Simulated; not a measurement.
**CH5ISi2: single points with varied inputs**

How do the results and run time of CH5ISi2 respond when the settings are drawn wide?

Method: the settings change from run to run; program: unnamed code, Gaussian basis.

**1. The geometry**

An earlier PBE0-D4 in a triple-zeta def2 set relaxation fixed the geometry. I takes a core potential in def2 sets; no spin-orbit term is included.

9 atoms, charge 0, spin multiplicity 1.

Atoms are counted from 1 here; the program's logs count them from 0.

Bond lengths: I1–Si2 2.432 Å, Si2–C3 1.885 Å, Si2–Si4 2.244 Å, Si2–H5 1.481 Å, C3–Si4 1.906 Å, C3–H6 1.089 Å, C3–H7 1.088 Å, Si4–H8 1.480 Å, Si4–H9 1.482 Å. Angles: I1–Si2–C3 116.3°, I1–Si2–Si4 122.1°, I1–Si2–H5 110.6°, C3–Si2–Si4 54.1°, C3–Si2–H5 116.7°, Si4–Si2–H5 124.3°, Si2–C3–Si4 72.6°, Si2–C3–H6 116.8°, Si2–C3–H7 117.5°, Si4–C3–H6 118.0°, Si4–C3–H7 116.0°, H6–C3–H7 111.3°, Si2–Si4–C3 53.3°, Si2–Si4–H8 120.9°, Si2–Si4–H9 122.4°, C3–Si4–H8 115.7°, C3–Si4–H9 116.9°, H8–Si4–H9 113.4°.

Geometry (Å):

```xyz
9

I    -1.1114   -0.2000   -2.9625
Si   -0.5068    0.7060   -0.7878
C     1.0177   -0.0399    0.0332
Si   -0.4979   -0.5535    1.0692
H    -0.6023    2.1836   -0.7946
H     1.7264    0.6577    0.4767
H     1.5306   -0.8424   -0.4931
H    -0.8550   -1.9892    1.0156
H    -0.6127    0.0313    2.4262
```

**2. wB97M-V/ANO-RCC-VTZP**

Set apart from the defaults: atoms shaken by 0.03 Å.

The input, in.yaml:

```yaml
crystal:
  periodic: [false, false, false]
  atoms:
    - {symbol: I, position_ang: [-1.108837, -0.203520, -2.932837]}
    - {symbol: Si, position_ang: [-0.497875, 0.669136, -0.838688]}
    - {symbol: C, position_ang: [1.018816, -0.040471, 0.075735]}
    - {symbol: Si, position_ang: [-0.516255, -0.548786, 1.080459]}
    - {symbol: H, position_ang: [-0.668029, 2.116170, -0.793569]}
    - {symbol: H, position_ang: [1.701395, 0.632070, 0.498401]}
    - {symbol: H, position_ang: [1.482415, -0.811375, -0.488553]}
    - {symbol: H, position_ang: [-0.851893, -1.970290, 1.016127]}
    - {symbol: H, position_ang: [-0.664236, 0.061612, 2.464217]}
basis:
  gaussian: {orbitals: ANO-RCC-VTZP}
hamiltonian: {xc: {name: wB97M-V}}
output: {forces: true}
```

Command:

```
dft run in.yaml --threads 4 --pin off --events-out ev --progress --plain --max-ram 10444MiB
```

Standard output (excerpt; [...] marks lines left out):

```text
Functional definition: wB97M-V
  name "wB97M-V"
  cite "Mardirossian & Head-Gordon, J. Chem. Phys. 144, 214110 (2016) doi:10.1063/1.4952647"
  cite "Becke, J. Chem. Phys. 107, 8554 (1997) doi:10.1063/1.475007"
  cite "Vydrov & Van Voorhis, J. Chem. Phys. 133, 244103 (2010) doi:10.1063/1.3521275"
  # Of w^i u^j: cxij and so on, Table III.
[...]
  gx(w, u) = 1 - cx + cx01*u + cx10*w
  gss(w, u) = css00 + css04*u^4 + css10*w + css20*w^2 + css43*w^4*u^3
  gos(w, u) = cos00 + cos10*w + (cos20 + cos21*u)*w^2 + (cos60 + cos61*u)*w^6
[...]
      + integral(e_c_pw_mod_opposite_spin*gos(b97_w_opposite, b97_u_opposite)) + vv10(b, c)
1960 factors; their error is unknown
447 factors; integrals over basis functions are off by at most 9.8e-6 eV
[...]
mean field -210518.77423146 eV, -7736.4222582560 hartree, gradient 7.2e-5 eV, S^2 0.000000; 0 other end points of the search recorded, 0 dependent functions left out
[...]
reference -210518.77430711 eV, -7736.4222610359 hartree; 46, 46 occupied and 190, 190 virtual orbitals, 1960 factors
Total energy: -210518.77430711 eV, -7736.4222610359 hartree
Relativity: scalar
Atom 0 at    -1.108837    -0.203520    -2.932837 Å, force    -0.191099    -0.455010    -0.994744 eV/Å
Atom 1 at    -0.497875     0.669136    -0.838688 Å, force     0.276328     0.127321     1.736125 eV/Å
Atom 2 at     1.018816    -0.040471     0.075735 Å, force    -1.584971    -0.186213    -0.522826 eV/Å
Atom 3 at    -0.516255    -0.548786     1.080459 Å, force    -0.096393     0.572001     0.252318 eV/Å
Atom 4 at    -0.668029     2.116170    -0.793569 Å, force     0.032489     0.281619    -0.060983 eV/Å
Atom 5 at     1.701395     0.632070     0.498401 Å, force     0.959719     0.902503     0.499915 eV/Å
Atom 6 at     1.482415    -0.811375    -0.488553 Å, force     0.532238    -0.723593    -0.262492 eV/Å
Atom 7 at    -0.851893    -1.970290     1.016127 Å, force    -0.013074    -0.213200     0.081061 eV/Å
Atom 8 at    -0.664236     0.061612     2.464217 Å, force     0.084764    -0.305428    -0.728376 eV/Å
Dipole moment:     0.127755     0.020872     0.134476 e Å
```

It took 38 s on 4 threads of Arm Neoverse V2, shared host; peak memory 1.5 GiB.

Largest force 1.763 eV/Å, dipole 0.90 D.

**3. r2SCAN50/def2-TZVP**

This run has atoms shaken by 0.03 Å.

The input, in.yaml:

```yaml
crystal:
  periodic: [false, false, false]
  atoms:
    - {symbol: I, position_ang: [-1.058806, -0.210515, -2.957768]}
    - {symbol: Si, position_ang: [-0.452659, 0.686755, -0.813548]}
    - {symbol: C, position_ang: [0.957630, -0.042579, 0.059849]}
    - {symbol: Si, position_ang: [-0.551821, -0.618500, 1.047521]}
    - {symbol: H, position_ang: [-0.602184, 2.212868, -0.781240]}
    - {symbol: H, position_ang: [1.751833, 0.667174, 0.474275]}
    - {symbol: H, position_ang: [1.564094, -0.857444, -0.442322]}
    - {symbol: H, position_ang: [-0.849791, -1.951126, 1.017423]}
    - {symbol: H, position_ang: [-0.597037, 0.007146, 2.450383]}
basis:
  gaussian: {orbitals: def2-TZVP}
hamiltonian: {xc: {name: r2SCAN50}}
```

Same command.

Standard output (excerpt; [...] marks lines left out):

```text
Functional definition: r2SCAN50
  name "r2SCAN50"
  cite "Bursch, Neugebauer, Ehlert & Grimme, J. Chem. Phys. 156, 134105 (2022) doi:10.1063/5.0086040"
  cite "Furness, Kaplan, Ning, Perdew & Sun, J. Phys. Chem. Lett. 11, 8208 (2020) doi:10.1021/acs.jpclett.0c02405"
  cite "Furness, Kaplan, Ning, Perdew & Sun, J. Phys. Chem. Lett. 11, 9248 (2020) doi:10.1021/acs.jpclett.0c03077"
  parent r2scan
[...]
1463 factors; their error is unknown
[...]
mean field -24974.58812375 eV, -917.7991851639 hartree, gradient 8.4e-5 eV, S^2 0.000000; 0 other end points of the search recorded, 0 dependent functions left out
reference -24974.58813166 eV, -917.7991854546 hartree; 32, 32 occupied and 153, 153 virtual orbitals, 1463 factors
Total energy: -24974.58813166 eV, -917.7991854546 hartree
```

It took 4.2 s on 4 threads of Arm Neoverse V2, shared host.

**4. PBE/def2-mTZVPP**

The input, in.yaml:

```yaml
crystal:
  periodic: [false, false, false]
  atoms:
    - {symbol: I, position_ang: [-1.111433, -0.199974, -2.962550]}
    - {symbol: Si, position_ang: [-0.506801, 0.706040, -0.787772]}
    - {symbol: C, position_ang: [1.017687, -0.039851, 0.033183]}
    - {symbol: Si, position_ang: [-0.497852, -0.553536, 1.069206]}
    - {symbol: H, position_ang: [-0.602335, 2.183594, -0.794574]}
    - {symbol: H, position_ang: [1.726382, 0.657737, 0.476679]}
    - {symbol: H, position_ang: [1.530588, -0.842434, -0.493133]}
    - {symbol: H, position_ang: [-0.854988, -1.989171, 1.015622]}
    - {symbol: H, position_ang: [-0.612748, 0.031298, 2.426239]}
basis:
  gaussian: {orbitals: def2-mTZVPP}
hamiltonian: {xc: {name: PBE}}
output: {forces: true}
```

The command is unchanged.

Standard output (excerpt; [...] marks lines left out):

```text
Functional definition: PBE
  name "PBE"
  cite "Perdew, Burke & Ernzerhof, Phys. Rev. Lett. 77, 3865 (1996) doi:10.1103/PhysRevLett.77.3865"
  parent pbe
[...]
1275 factors; their error is unknown
[...]
mean field -24962.79393110 eV, -917.3657565785 hartree, gradient 2.4e-5 eV, S^2 0.000000; 0 other end points of the search recorded, 0 dependent functions left out
[...]
reference -24962.79397498 eV, -917.3657581909 hartree; 32, 32 occupied and 102, 102 virtual orbitals, 1275 factors
Total energy: -24962.79397498 eV, -917.3657581909 hartree
Atom 0 at    -1.111433    -0.199974    -2.962550 Å, force    -0.118422    -0.152558    -0.399794 eV/Å
Atom 1 at    -0.506801     0.706040    -0.787772 Å, force    -0.102290     0.234673     0.004961 eV/Å
Atom 2 at     1.017687    -0.039851     0.033183 Å, force     0.119835     0.006862     0.000504 eV/Å
Atom 3 at    -0.497852    -0.553536     1.069206 Å, force    -0.170090    -0.145372     0.256555 eV/Å
Atom 4 at    -0.602335     2.183594    -0.794574 Å, force    -0.009253     0.175300     0.008825 eV/Å
Atom 5 at     1.726382     0.657737     0.476679 Å, force     0.193974     0.167626     0.101831 eV/Å
Atom 6 at     1.530588    -0.842434    -0.493133 Å, force     0.141159    -0.194664    -0.122125 eV/Å
Atom 7 at    -0.854988    -1.989171     1.015622 Å, force    -0.040830    -0.156670    -0.005635 eV/Å
Atom 8 at    -0.612748     0.031298     2.426239 Å, force    -0.014084     0.064802     0.154878 eV/Å
Dipole moment:     0.174089     0.026029     0.239522 e Å
```

Run time: 1.4 s. Hardware: 4 threads of Arm Neoverse V2, shared host.

Largest force 0.444 eV/Å, dipole 1.43 D.

**5. PBEsol/def2-TZVPD**

Set apart from the defaults: D4 dispersion, high accuracy.

Changes to in.yaml since step 4:

```diff
@@ -13,4 +13,5 @@
 basis:
-  gaussian: {orbitals: def2-mTZVPP}
-hamiltonian: {xc: {name: PBE}}
+  gaussian: {orbitals: def2-TZVPD}
+hamiltonian: {xc: {name: PBEsol}, dispersion: d4}
+accuracy: high
 output: {forces: true}
```

The command is unchanged.

Standard output (excerpt; [...] marks lines left out):

```text
Functional definition: PBEsol
  name "PBEsol"
  cite "Perdew et al., Phys. Rev. Lett. 100, 136406 (2008) doi:10.1103/PhysRevLett.100.136406"
  cite "Perdew, Burke & Ernzerhof, Phys. Rev. Lett. 77, 3865 (1996) doi:10.1103/PhysRevLett.77.3865"
  parent pbesol
[...]
3848 factors; integrals over basis functions are off by at most 3.6e-9 eV
[...]
mean field -24923.94410883 eV, -915.9380519435 hartree, gradient 2.0e-8 eV, S^2 0.000000; 0 other end points of the search recorded, 0 dependent functions left out
[...]
reference -24923.94411492 eV, -915.9380521674 hartree; 32, 32 occupied and 195, 195 virtual orbitals, 3848 factors
Total energy: -24924.03274270 eV, -915.9413091780 hartree
Atom 0 at    -1.111433    -0.199974    -2.962550 Å, force    -0.013189    -0.016149    -0.039921 eV/Å
Atom 1 at    -0.506801     0.706040    -0.787772 Å, force    -0.025128    -0.144192    -0.095115 eV/Å
Atom 2 at     1.017687    -0.039851     0.033183 Å, force    -0.280835     0.042072     0.024505 eV/Å
Atom 3 at    -0.497852    -0.553536     1.069206 Å, force     0.009744     0.040752    -0.049510 eV/Å
Atom 4 at    -0.602335     2.183594    -0.794574 Å, force    -0.011796     0.236838     0.009050 eV/Å
Atom 5 at     1.726382     0.657737     0.476679 Å, force     0.226315     0.216541     0.132103 eV/Å
Atom 6 at     1.530588    -0.842434    -0.493133 Å, force     0.160789    -0.255176    -0.162170 eV/Å
Atom 7 at    -0.854988    -1.989171     1.015622 Å, force    -0.051611    -0.216497    -0.021612 eV/Å
Atom 8 at    -0.612748     0.031298     2.426239 Å, force    -0.014288     0.095812     0.202670 eV/Å
Dipole moment:     0.166814     0.023989     0.225157 e Å
```

Run time: 17 s. Hardware: 4 threads of Arm Neoverse V2, shared host; peak memory 1.3 GiB.

Largest force 0.342 eV/Å, dipole 1.35 D.

**6. BHLYP/ANO-RCC-VTZP**

This run has multiplicity 3, restricted open-shell orbitals.

Changes to in.yaml since step 5:

```diff
@@ -13,5 +13,5 @@
 basis:
-  gaussian: {orbitals: def2-TZVPD}
-hamiltonian: {xc: {name: PBEsol}, dispersion: d4}
-accuracy: high
+  gaussian: {orbitals: ANO-RCC-VTZP}
+magnetization: {spin_polarized: false, initial_magnetization: 2}
+hamiltonian: {xc: {name: BHLYP}}
 output: {forces: true}
```

Same command.

Standard output (excerpt; [...] marks lines left out):

```text
Functional definition: BHLYP
  name "BHLYP"
  cite "Becke, J. Chem. Phys. 98, 1372 (1993) doi:10.1063/1.464304"
  cite "Becke, Phys. Rev. A 38, 3098 (1988) doi:10.1103/PhysRevA.38.3098"
  cite "Lee, Yang & Parr, Phys. Rev. B 37, 785 (1988) doi:10.1103/PhysRevB.37.785"
[...]
1542 factors; integrals over basis functions are off by at most 8.4e-4 eV
[...]
mean field -210529.55372076 eV, -7736.8183971811 hartree, gradient 1.8e-5 eV, S^2 2.000000; 5 other end points of the search recorded, 0 dependent functions left out
[...]
reference -210529.55395245 eV, -7736.8184056957 hartree; 47, 45 occupied and 189, 191 virtual orbitals, 1542 factors
Total energy: -210529.55395245 eV, -7736.8184056957 hartree
Relativity: scalar
Atom 0 at    -1.111433    -0.199974    -2.962550 Å, force    -0.262707    -0.576109    -2.107565 eV/Å
Atom 1 at    -0.506801     0.706040    -0.787772 Å, force     0.662853     1.492459    -2.088829 eV/Å
Atom 2 at     1.017687    -0.039851     0.033183 Å, force    -0.807696     0.063672     0.491774 eV/Å
Atom 3 at    -0.497852    -0.553536     1.069206 Å, force     1.426438    -0.915325     3.141991 eV/Å
Atom 4 at    -0.602335     2.183594    -0.794574 Å, force    -0.047628    -0.160425     0.556369 eV/Å
Atom 5 at     1.726382     0.657737     0.476679 Å, force    -0.445855    -0.072822     0.123348 eV/Å
Atom 6 at     1.530588    -0.842434    -0.493133 Å, force    -0.512135     0.125346    -0.050036 eV/Å
Atom 7 at    -0.854988    -1.989171     1.015622 Å, force    -0.315500     0.439015    -0.270747 eV/Å
Atom 8 at    -0.612748     0.031298     2.426239 Å, force     0.302230    -0.395812     0.203693 eV/Å
Dipole moment:     0.216950     0.033101     0.530221 e Å
```

Wall time 41 s (4 threads of Arm Neoverse V2, shared host); peak memory 1.2 GiB.

Largest force 3.570 eV/Å, dipole 2.76 D.

(Part 1 of 2 ends here.)
